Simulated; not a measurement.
# CuH4C4N2Cl2: relaxation, part 4 of 4

Aim: for CuH4C4N2Cl2, relax the crystal.

DFT PBE+D3(BJ), scalar-relativistic, plane waves, PAW. Earlier steps stand in the parts before.

## (5) Changing settings: accuracy medium, ecutwfc left out

Input file input.yaml:

```yaml
crystal:
  lattice:
    - [5.9659807652, -3.4011779526, -0.092933606]
    - [5.9659807652, 3.4011779526, -0.092933606]
    - [-0.4384438833, 0.0, 3.7000393331]
  atoms:
    - { symbol: Cu, position: [0.0, 0.0, 0.0], spin: 0.6 }
    - { symbol: H, position: [0.8475005786, 0.4782022856, 0.857220476] }
    - { symbol: H, position: [0.5217977144, 0.1524994214, 0.142779524] }
    - { symbol: H, position: [0.1524994214, 0.5217977144, 0.142779524] }
    - { symbol: H, position: [0.4782022856, 0.8475005786, 0.857220476] }
    - { symbol: C, position: [0.6926355513, 0.4882331127, 0.9242429228] }
    - { symbol: C, position: [0.5117668873, 0.3073644487, 0.0757570772] }
    - { symbol: C, position: [0.3073644487, 0.5117668873, 0.0757570772] }
    - { symbol: C, position: [0.4882331127, 0.6926355513, 0.9242429228] }
    - { symbol: "N", position: [0.7036180995, 0.2963819005, 0.0] }
    - { symbol: "N", position: [0.2963819005, 0.7036180995, 0.0] }
    - { symbol: Cl, position: [0.1536201922, 0.1536201922, 0.4410915768], spin: 0.11 }
    - { symbol: Cl, position: [0.8463798078, 0.8463798078, 0.5589084232], spin: 0.11 }
kpoints:
  mp_grid: { grid: [6, 6, 8] }
hamiltonian:
  xc: pbe
  dispersion: d3bj
scf:
  occupations: { method: gaussian, width: 0.02 }
output:
  forces: true
  eigenvalues: true
  stress: true
magnetization:
  spin_polarized: true
accuracy: medium
```

Started as:

```console
dft run input.yaml --threads 2 --pin off --max-ram 5120MiB --backend cpu --events-out ev --progress --plain --runs-dir out
```

The program printed:

```text
Warning: RAYON_NUM_THREADS=2 ignored (pool sized by the plan → 2); use --threads N
Engine: dft, x86_64-unknown-linux-gnu
Pseudopotentials: kind: paw
Pseudopotential: Cu, paw, valence charge 19, recommended cutoff 420 eV (normal), Cu.paw
Pseudopotential: H, paw, valence charge 1, recommended cutoff 420 eV (normal), H.paw
Pseudopotential: C, paw, valence charge 4, recommended cutoff 420 eV (normal), C.paw
Pseudopotential: N, paw, valence charge 5, recommended cutoff 420 eV (normal), N.paw
Pseudopotential: Cl, paw, valence charge 7, recommended cutoff 420 eV (normal), Cl.paw
Functional definition: PBE
  parameter kappa = 0.804
  parameter beta = 0.06672455060314922
  exchange = pbe_x(kappa = kappa, mu = beta*pi^2/3)
  correlation = pbe_c(beta = beta)
Crystal: 13 atoms, lattice volume = 149.881 Å³
Basis set: ecut = 420 eV, 2937 PW (Γ), exchange–correlation on 96×96×50 points (8 copies of the dense FFT grid, shifted against one another)
Bands: 45, of which v1, the nominal top of the filled ones, is band 32 counted from 1 (31 counted from 0)
Symmetry: 4 space group operations
Space group: C2/m (ITA 12), of the structure as read, at distance tolerance 5.3e-5 Å
Magnetic group: BNS 12.58 (UNI 65), of the structure as read, at distance tolerance 5.3e-5 Å
k-points: 89 of 288
Non-local potential: Cu, projectors of the file, l = 0: 3, l = 1: 2, l = 2: 3, l = 3: 1
Non-local potential: H, projectors of the file, l = 0: 2, l = 1: 1
Non-local potential: C, projectors of the file, l = 0: 2, l = 1: 2, l = 2: 1
Non-local potential: N, projectors of the file, l = 0: 2, l = 1: 2, l = 2: 1
Non-local potential: Cl, projectors of the file, l = 0: 2, l = 1: 2, l = 2: 2
PAW form: soft (Blöchl's): semilocal exchange-correlation on the pseudo side does not see the compensation charge
PAW one-centre angular grid: Cu, 590 points (default); XC on 64 Gauss nodes
PAW one-centre angular grid: H, 110 points (default); XC on 64 Gauss nodes
PAW one-centre angular grid: C, 110 points (default); XC on 64 Gauss nodes
PAW one-centre angular grid: N, 110 points (default); XC on 64 Gauss nodes
PAW one-centre angular grid: Cl, 110 points (default); XC on 64 Gauss nodes
Initial density: superposition of atomic densities (chi_scale 0.1, normalization cell, long waves kept (reshape's long-wave potential 0.17 eV rms))
Starting moments: Σ|m| = 0.82 μB on 3 of 13 sites
Initial wavefunctions: pseudopotential atomic-orbital guess
Functional: x = pbe(κ = 0.804, μ = 0.2195149727645171), c = pbe(β = 0.06672455060314922)
SCF iter   1: F=—  HF=-10629.394098 eV  |F-HF|=—  |Δ(HF+E_count)|=         —  Δρ=8.93e-2 (↑5.67e-2 ↓8.93e-2)  dr2=2.87e1  dr2_m=7.13e-1  M=0.639 μB ∫|m|=0.646 μB  β_m=0.30  ethr=3.10e-3  ⟨swp⟩=6.2  Hψ=35132  notcnv=0  defer=310
preconditioner: auto → Kerker (q_TF=auto, 2.361 Å⁻¹)  [metal: Δε(μ)=0.001 eV  Ē_g=14.736 eV  σ=0.020 eV  W_gap=0.03  n_scr=36 (ndim 8)  ℏωp=22.5 eV  f_vac=0.000  D(μ)=8.13/eV (n_scr^D=72)]
spin=Collinear: Kerker preconditioning applied to the charge; magnetization (m = ρ↑ − ρ↓) channel mixes plain (no charge-response kernel on spin).
SCF iter   2: F=—  HF=-10624.763592 eV  |F-HF|=—  |Δ(HF+E_count)|=    4.63e0  Δρ=3.66e-2 (↑3.54e-2 ↓3.66e-2)  dr2=7.60e0  dr2_m=5.92e-2  M=0.801 μB ∫|m|=0.823 μB  β_m=0.30  ethr=3.10e-3  ⟨swp⟩=3.0  Hψ=17713  notcnv=0  defer=1272
spin-set hold released at iteration 2 (site moments show no strong build): the magnetisation degrees of freedom join the quasi-Newton model from the next iteration; the mixer history was kept
SCF iter   3: F=—  HF=-10623.153731 eV  |F-HF|=—  |Δ(HF+E_count)|=    1.61e0  Δρ=2.22e-2 (↑2.18e-2 ↓2.22e-2)  dr2=3.17e0  dr2_m=4.80e-2  M=0.912 μB ∫|m|=0.944 μB  β_m=0.21  ethr=3.10e-3  ⟨swp⟩=2.4  Hψ=13633  notcnv=0  defer=1221
SCF iter   4: F=—  HF=-10622.491100 eV  |F-HF|=—  |Δ(HF+E_count)|=   6.63e-1  Δρ=1.74e-2 (↑1.01e-2 ↓1.74e-2)  dr2=8.99e-1  dr2_m=9.22e-2  M=1.000 μB ∫|m|=1.049 μB  β_m=0.55  ethr=3.10e-3  ⟨swp⟩=2.8  Hψ=13873  notcnv=0  defer=1216
SCF iter   5: F=—  HF=-10622.487141 eV  |F-HF|=—  |Δ(HF+E_count)|=   3.96e-3  Δρ=8.80e-3 (↑3.90e-3 ↓8.80e-3)  dr2=2.59e-1  dr2_m=1.43e-2  M=1.000 μB ∫|m|=1.066 μB  β_m=0.54  ethr=1.43e-3  ⟨swp⟩=2.3  Hψ=12328  notcnv=0  defer=1206
SCF iter   6: F=—  HF=-10622.453893 eV  |F-HF|=—  |Δ(HF+E_count)|=   3.32e-2  Δρ=5.34e-3 (↑1.81e-3 ↓5.34e-3)  dr2=8.44e-2  dr2_m=8.05e-3  M=1.000 μB ∫|m|=1.080 μB  β_m=0.77  ethr=4.10e-4  ⟨swp⟩=2.4  Hψ=11014  notcnv=0  defer=1211
SCF iter   7: F=—  HF=-10622.462971 eV  |F-HF|=—  |Δ(HF+E_count)|=   9.08e-3  Δρ=3.28e-3 (↑1.46e-3 ↓3.28e-3)  dr2=4.18e-2  dr2_m=1.72e-3  M=1.000 μB ∫|m|=1.088 μB  β_m=0.82  ethr=1.34e-4  ⟨swp⟩=2.2  Hψ=11176  notcnv=0  defer=1207
SCF iter   8: F=—  HF=-10622.460729 eV  |F-HF|=—  |Δ(HF+E_count)|=   2.24e-3  Δρ=9.25e-4 (↑5.63e-4 ↓9.25e-4)  dr2=4.69e-3  dr2_m=2.15e-4  M=1.000 μB ∫|m|=1.096 μB  β_m=0.91  ethr=6.63e-5  ⟨swp⟩=2.8  Hψ=12393  notcnv=0  defer=1206
SCF iter   9: F=—  HF=-10622.460923 eV  |F-HF|=—  |Δ(HF+E_count)|=   1.93e-4  Δρ=8.70e-4 (↑2.64e-4 ↓8.70e-4)  dr2=1.27e-3  dr2_m=1.73e-4  M=1.000 μB ∫|m|=1.095 μB  β_m=0.96  ethr=7.45e-6  ⟨swp⟩=2.1  Hψ=12906  notcnv=0  defer=1201
SCF iter  10: F=—  HF=-10622.460920 eV  |F-HF|=—  |Δ(HF+E_count)|=   2.33e-6  Δρ=1.33e-4 (↑9.20e-5 ↓1.33e-4)  dr2=9.46e-5  dr2_m=1.20e-6  M=1.000 μB ∫|m|=1.092 μB  β_m=0.98  ethr=2.02e-6  ⟨swp⟩=2.0  Hψ=9473  notcnv=0  defer=1201
SCF iter  11: F=—  HF=-10622.460941 eV  |F-HF|=—  |Δ(HF+E_count)|=   2.10e-5  Δρ=2.92e-5 (↑2.52e-5 ↓2.92e-5)  dr2=9.72e-6  dr2_m=1.24e-7  M=1.000 μB ∫|m|=1.092 μB  β_m=0.99  ethr=1.50e-7  ⟨swp⟩=2.0  Hψ=10609  notcnv=0  defer=1201
SCF iter  12: F=—  HF=-10622.460947 eV  |F-HF|=—  |Δ(HF+E_count)|=   5.34e-6  Δρ=1.51e-5 (↑9.55e-6 ↓1.51e-5)  dr2=1.72e-6  dr2_m=2.24e-8  M=1.000 μB ∫|m|=1.092 μB  β_m=0.99  ethr=1.54e-8  ⟨swp⟩=2.0  Hψ=11034  notcnv=0  defer=1201
SCF iter  13: F=—  HF=-10622.460947 eV  |F-HF|=—  |Δ(HF+E_count)|=   2.70e-7  Δρ=3.94e-6 (↑3.94e-6 ↓3.75e-6)  dr2=2.85e-7  dr2_m=1.72e-9  M=1.000 μB ∫|m|=1.092 μB  β_m=1.00  ethr=2.74e-9  ⟨swp⟩=2.2  Hψ=10525  notcnv=0  defer=1201
SCF iter  14: F=—  HF=-10622.460947 eV  |F-HF|=—  |Δ(HF+E_count)|=   3.30e-8  Δρ=7.31e-6 (↑3.91e-6 ↓7.31e-6)  dr2=1.77e-7  dr2_m=4.97e-9  M=1.000 μB ∫|m|=1.092 μB  β_m=1.00  ethr=1.59e-10  ⟨swp⟩=13.2  Hψ=44103  notcnv=0
SCF iter  15: F=—  HF=-10622.460947 eV  |F-HF|=—  |Δ(HF+E_count)|=   1.35e-8  Δρ=6.09e-6 (↑2.68e-6 ↓6.09e-6)  dr2=8.82e-8  dr2_m=4.77e-9  M=1.000 μB ∫|m|=1.092 μB  β_m=0.85  ethr=1.59e-10  ⟨swp⟩=2.9  Hψ=27292  notcnv=0
SCF iter  16: F=-10622.460947 eV  HF=-10622.460947 eV  |F-HF|=1.27e-8  |Δ(HF+E_count)|=   7.81e-9  Δρ=2.59e-6 (↑1.04e-6 ↓2.59e-6)  dr2=1.72e-8  dr2_m=1.01e-9  M=1.000 μB ∫|m|=1.092 μB  ethr=1.40e-10  ⟨swp⟩=3.7  Hψ=19592  notcnv=0
SCF 1 converged in 16 iterations: F = -10622.460947 eV  dr2 = 1.72e-8
SCF converged after 16 iterations
Magnetization: 1.0000 μB (32.0000 up, 31.0000 down)
Absolute magnetization: 1.0810 μB (∫|ρ↑−ρ↓|, with the PAW one-centre terms)
Spin contamination: 0.0013 ħ² per cell (⟨S²⟩ above its minimum at these occupations)
Per-site moments (μB) at R_I (Å): [(0.5397994069611786, 0.8316392580624866), (0.0017116441668595292, 0.44831231083070494), (0.00171164416685955, 0.44831231083070494), (0.0017116441668595323, 0.44831231083070494), (0.0017116441668595492, 0.44831231083070494), (0.001785364565316362, 0.44831231083070494), (0.0017853645653163597, 0.44831231083070494), (0.0017853645653163812, 0.44831231083070494), (0.0017853645653163515, 0.44831231083070494), (0.051087610369983, 0.5536352014948815), (0.051087610369982994, 0.5536352014948815), (0.10029745244967633, 0.9460108741604092), (0.10029745244967633, 0.9460108741604092)]
Free energy (F): -10622.460947 eV
Harris-Foulkes:  -10622.460947 eV  (|F-HF|=1.27e-8)
Internal energy: -10622.460947 eV  (E = F + TS)
E sigma→0 (E₀):  -10622.460947 eV
Fermi energy:    3.941582 eV
--- Per-component energies (eV) ---
  E_band       = -785.479707
  E_kinetic    = 1296.202076
  E_local      = -9057.831856  (includes V_loc(G=0)·N_el)
  E_nonlocal   = 655.957243
  E_hartree    = 3810.338617
  E_xc         = -646.937827
  E_vxc        = -789.530275  (∫ρ·V_xc dr)
  E_paw        = -3634.600655  (= ΣΔE_a)
  E_vpaw       = -510.962811  (= ΣTr[D̂ρ^β])
  E_aug_tail   = -0.004771  (compensation charges beyond the density's cutoff)
  E_ewald      = -3043.981455
  E_disp       = -1.602319  (pairwise vdW)
  E_smearing   = -0.000000  (= −TS)
  E_closure    = -0.000000  (closes the sum)
  Σ components = -10622.460947   (vs F -10622.460947, Δ=0.00e0)
--- Forces (eV/Å), atoms counted from 1 ---
  atom   1  Cu     0.00000000     0.00000000     0.00000000
  atom   2  H      0.00389552    -0.00248550    -0.00072964
  atom   3  H     -0.00389552    -0.00248550     0.00072964
  atom   4  H     -0.00389552     0.00248550     0.00072964
  atom   5  H      0.00389552     0.00248550    -0.00072964
  atom   6  C     -0.00544668     0.00125043     0.00222807
  atom   7  C      0.00544668     0.00125043    -0.00222807
  atom   8  C      0.00544668    -0.00125043    -0.00222807
  atom   9  C     -0.00544668    -0.00125043     0.00222807
  atom  10  N     -0.00000000    -0.00257843    -0.00000000
  atom  11  N      0.00000000     0.00257843     0.00000000
  atom  12  Cl     0.00361016    -0.00000000    -0.00022524
  atom  13  Cl    -0.00361016     0.00000000     0.00022524
  max |Σ_I F_I| component: 1.30e-18 eV/Å
--- Stress (GPa, compression-positive) ---
       -0.054246      -0.000000      -0.009876
       -0.000000       0.040370      -0.000000
       -0.009875      -0.000000       0.043473
  P = ⅓ Tr σ = 0.0099 GPa (0.099 kbar)
--- Band table (eV; the first three rows and the last of 178) ---
  k-point 0 ↑: bands = ["-108.9812", "-66.7600", "-66.6123", "-65.6335", "-16.9849", "-15.1462", "-11.3952", "-10.5415", "-10.2241", "-8.5792", "-8.5492", "-5.3722", "-5.0058", "-3.5106", "-2.4067", "-2.3612", "-1.7681", "-1.3582", "-0.9148", "-0.8030", "-0.6298", "0.5888", "0.9641", "1.3099", "1.3580", "1.5370", "1.6254", "2.1882", "2.3528", "2.3606", "3.0181", "3.7068", "5.3274", "6.5445", "8.2625", "9.8299", "10.0127", "10.0135", "11.6276", "12.2186", "12.2277", "12.4849", "12.7071", "13.4243", "14.0600"]
  k-point 1 ↑: bands = ["-108.9812", "-66.7600", "-66.6123", "-65.6335", "-16.9713", "-15.1365", "-11.3879", "-10.5019", "-10.2102", "-8.5657", "-8.5429", "-5.3944", "-5.0106", "-3.5037", "-2.5389", "-2.3848", "-1.7375", "-1.3458", "-0.9111", "-0.8508", "-0.6606", "0.5586", "0.9721", "1.2248", "1.3500", "1.4956", "1.5171", "2.1799", "2.3393", "2.4076", "2.8048", "3.6218", "5.2917", "6.5726", "8.5443", "9.7781", "10.2974", "10.4570", "11.3747", "12.1214", "12.2686", "12.6222", "12.9104", "13.3071", "13.3318"]
  k-point 2 ↑: bands = ["-108.9812", "-66.7600", "-66.6123", "-65.6336", "-16.9383", "-15.1130", "-11.3712", "-10.4006", "-10.1781", "-8.5320", "-8.5280", "-5.4545", "-5.0234", "-3.4822", "-2.8709", "-2.3815", "-1.6632", "-1.3263", "-1.1470", "-0.7777", "-0.6664", "0.5151", "1.0001", "1.0069", "1.0990", "1.3895", "1.4739", "2.0256", "2.2504", "2.4156", "2.6226", "3.4918", "5.2383", "6.6185", "9.1526", "9.7028", "10.5293", "10.9844", "11.4131", "11.8143", "12.4807", "12.7111", "12.8757", "13.4010", "13.4417"]
  k-point 88 ↓: bands = ["-108.2562", "-65.7925", "-65.7443", "-65.3675", "-16.8257", "-15.0023", "-11.3630", "-10.0821", "-10.0212", "-8.4279", "-8.3635", "-5.2773", "-4.9862", "-3.7330", "-3.2978", "-2.8179", "-1.6190", "-1.0325", "-1.0325", "-0.2877", "-0.0944", "0.7766", "0.9974", "1.0731", "1.2432", "1.2786", "1.7893", "2.1237", "2.2202", "2.2958", "3.0803", "4.2921", "4.9575", "6.4697", "9.7132", "10.0241", "10.0409", "10.9870", "11.2600", "11.9238", "12.4939", "12.6509", "12.7691", "13.1708", "14.2594"]
```

Wall time 38 s (2 threads of Intel Xeon Platinum 8488C (Sapphire Rapids), shared host); peak memory 1.1 GiB.

```
    run     ending  energy change  pressure (GPa)  gap (eV)  abs. moment (μB)  force (eV/Å)  cycles     time
 step 4  converged              0             0.0      0.47              1.08          0.01       -  2.5 min
variant  converged   0.0 meV/atom             0.0      0.47              1.08          0.01      16     38 s
```

The changed input (accuracy level) leaves the energy the same to the digits printed.

## (6) Summary of results

The summary covers parts 1 to 4. Changes of volume or cell count from the first structure of part 1.

| quantity | value |
| --- | --- |
| relaxed cell (conventional) | a = 11.933 Å, b = 6.802 Å, c = 3.726 Å, α = 90.00°, β = 97.65°, γ = 90.00° |
| space group (0.01 Å) | C2/m (No. 12) |
| volume | 11.53 Å³/atom |
| total moment | 1.00 μB/cell |
| step 5, run with accuracy medium, ecutwfc left out (against step 4) | 0.0 meV/atom |

In words: The cell shrank by 1.1 % in volume on relaxing. The start is a reported cell, which holds thermal expansion that this zero-temperature run lacks.
